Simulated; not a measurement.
# Ionisation of Tm: one atom, several choices of functional

Aim: the ionisation energy of Tm ([Xe] 4f13 6s2) to Tm⁺ ([Xe] 4f13 6s1) for each choice of functional, and which comes nearest the tabulated value.

Method: scalar-relativistic Kohn-Sham, spin-polarised, spherical densities, finite nucleus; open shells are filled with parallel spins first. Code: a radial shooting solver on a logarithmic mesh, Libxc functionals.

4 further runs of the same task are left out: 3 that didn't finish, 1 set aside as unsound or not needed.

**1. Starting point**

| Property | Result |
| --- | --- |
| element | thulium (Z = 69) |
| charge | 0 |
| electrons | 69 |
| configuration | [Xe] 4f13 6s2 |
| ion | Tm⁺, [Xe] 4f13 6s1 |
| choices | MS2 meta-GGA; OLYP; exchange-only PBE; exchange-only B88; BLYP; PBE; exchange-only r2SCAN |

Outer shells as boxes (Hund's rule):

Tm
```
[Xe] core
4f [↑↓][↑↓][↑↓][↑↓][↑↓][↑↓][↑ ]
6s [↑↓]
```

Tm⁺
```
[Xe] core
4f [↑↓][↑↓][↑↓][↑↓][↑↓][↑↓][↑ ]
6s [↑ ]
```

**2. MS2 meta-GGA: Tm**

Settings of this run:

```text
Z 69
configuration [Xe] 4f13 6s2
relativity scalar-relativistic
functional ms2,regtpss
spin polarised
nucleus finite rms 5.2256 fm
c 137.035999084
```

**3. MS2 meta-GGA: Tm⁺**

Settings, as their differences from step 2:

```diff
@@ -1,3 +1,3 @@
 Z 69
-configuration [Xe] 4f13 6s2
+configuration [Xe] 4f13 6s1
 relativity scalar-relativistic
```

**4. OLYP: Tm**

Settings of this run:

```text
Z 69
configuration [Xe] 4f13 6s2
relativity scalar-relativistic
functional optx,lyp
spin polarised
nucleus finite rms 5.2256 fm
c 137.035999084
```

**5. OLYP: Tm⁺**

Settings, as their differences from step 4:

```diff
@@ -1,3 +1,3 @@
 Z 69
-configuration [Xe] 4f13 6s2
+configuration [Xe] 4f13 6s1
 relativity scalar-relativistic
```

**6. exchange-only PBE: Tm**

Settings of this run:

```text
Z 69
configuration [Xe] 4f13 6s2
relativity scalar-relativistic
functional pbe,
spin polarised
nucleus finite rms 5.2256 fm
c 137.035999084
```

**7. exchange-only PBE: Tm⁺**

Settings, as their differences from step 6:

```diff
@@ -1,3 +1,3 @@
 Z 69
-configuration [Xe] 4f13 6s2
+configuration [Xe] 4f13 6s1
 relativity scalar-relativistic
```

**8. exchange-only B88: Tm**

Settings of this run:

```text
Z 69
configuration [Xe] 4f13 6s2
relativity scalar-relativistic
functional b88,
spin polarised
nucleus finite rms 5.2256 fm
c 137.035999084
```

**9. exchange-only B88: Tm⁺**

Settings, as their differences from step 8:

```diff
@@ -1,3 +1,3 @@
 Z 69
-configuration [Xe] 4f13 6s2
+configuration [Xe] 4f13 6s1
 relativity scalar-relativistic
```

**10. BLYP: Tm**

Settings of this run:

```text
Z 69
configuration [Xe] 4f13 6s2
relativity scalar-relativistic
functional b88,lyp
spin polarised
nucleus finite rms 5.2256 fm
c 137.035999084
```

**11. BLYP: Tm⁺**

Settings, as their differences from step 10:

```diff
@@ -1,3 +1,3 @@
 Z 69
-configuration [Xe] 4f13 6s2
+configuration [Xe] 4f13 6s1
 relativity scalar-relativistic
```

**12. PBE: Tm**

Settings of this run:

```text
Z 69
configuration [Xe] 4f13 6s2
relativity scalar-relativistic
functional pbe,pbe
spin polarised
nucleus finite rms 5.2256 fm
c 137.035999084
```

**13. PBE: Tm⁺**

Settings, as their differences from step 12:

```diff
@@ -1,3 +1,3 @@
 Z 69
-configuration [Xe] 4f13 6s2
+configuration [Xe] 4f13 6s1
 relativity scalar-relativistic
```

**14. exchange-only r2SCAN: Tm**

Settings of this run:

```text
Z 69
configuration [Xe] 4f13 6s2
relativity scalar-relativistic
functional r2scan,
spin polarised
nucleus finite rms 5.2256 fm
c 137.035999084
```

**15. exchange-only r2SCAN: Tm⁺**

Settings, as their differences from step 14:

```diff
@@ -1,3 +1,3 @@
 Z 69
-configuration [Xe] 4f13 6s2
+configuration [Xe] 4f13 6s1
 relativity scalar-relativistic
```

What does the calculation give? Wanted: for each run, functional; E(Tm); Δ-SCF; −ε(HOMO); <r> HOMO; error.

The runs gave:

```
          functional  E(Tm) (hartree)  Δ-SCF (eV)  −ε(HOMO) (eV)  <r> HOMO (bohr)  error (eV)
        MS2 meta-GGA      -13565.5517       6.194          2.627           0.8173       +0.01
                OLYP      -13570.9764       6.016          2.898           0.8100       -0.17
   exchange-only PBE      -13561.9915       5.642          1.654           0.8229       -0.54
   exchange-only B88      -13563.2137       5.514          1.668           0.8225       -0.67
                BLYP      -13566.8889       6.277          2.489           0.8191       +0.09
                 PBE      -13566.0133       6.247          2.706           0.8175       +0.06
exchange-only r2SCAN      -13563.3006       5.220          1.326           0.8183       -0.96
```

The NIST Atomic Spectra Database lists 6.184 eV (measured). Nearest is MS2 meta-GGA (+0.01 eV off), farthest exchange-only r2SCAN (-0.96 eV). The ionisation energies span 1.06 eV, the total energies of Tm 244 eV: most of the change in the total cancels in the difference. Open shells are spherical and high-spin; term and fine-structure splittings are not resolved. Spin-orbit splitting is averaged out at the scalar-relativistic level.

**Sources of the measured values.**

NIST Atomic Spectra Database reports: ionisation energy of Tm 6.1844 eV.

Cost: 14 timed runs behind this took 0.25 to 0.64 s of wall time each (median 0.4 s), on one thread (processor not recorded).
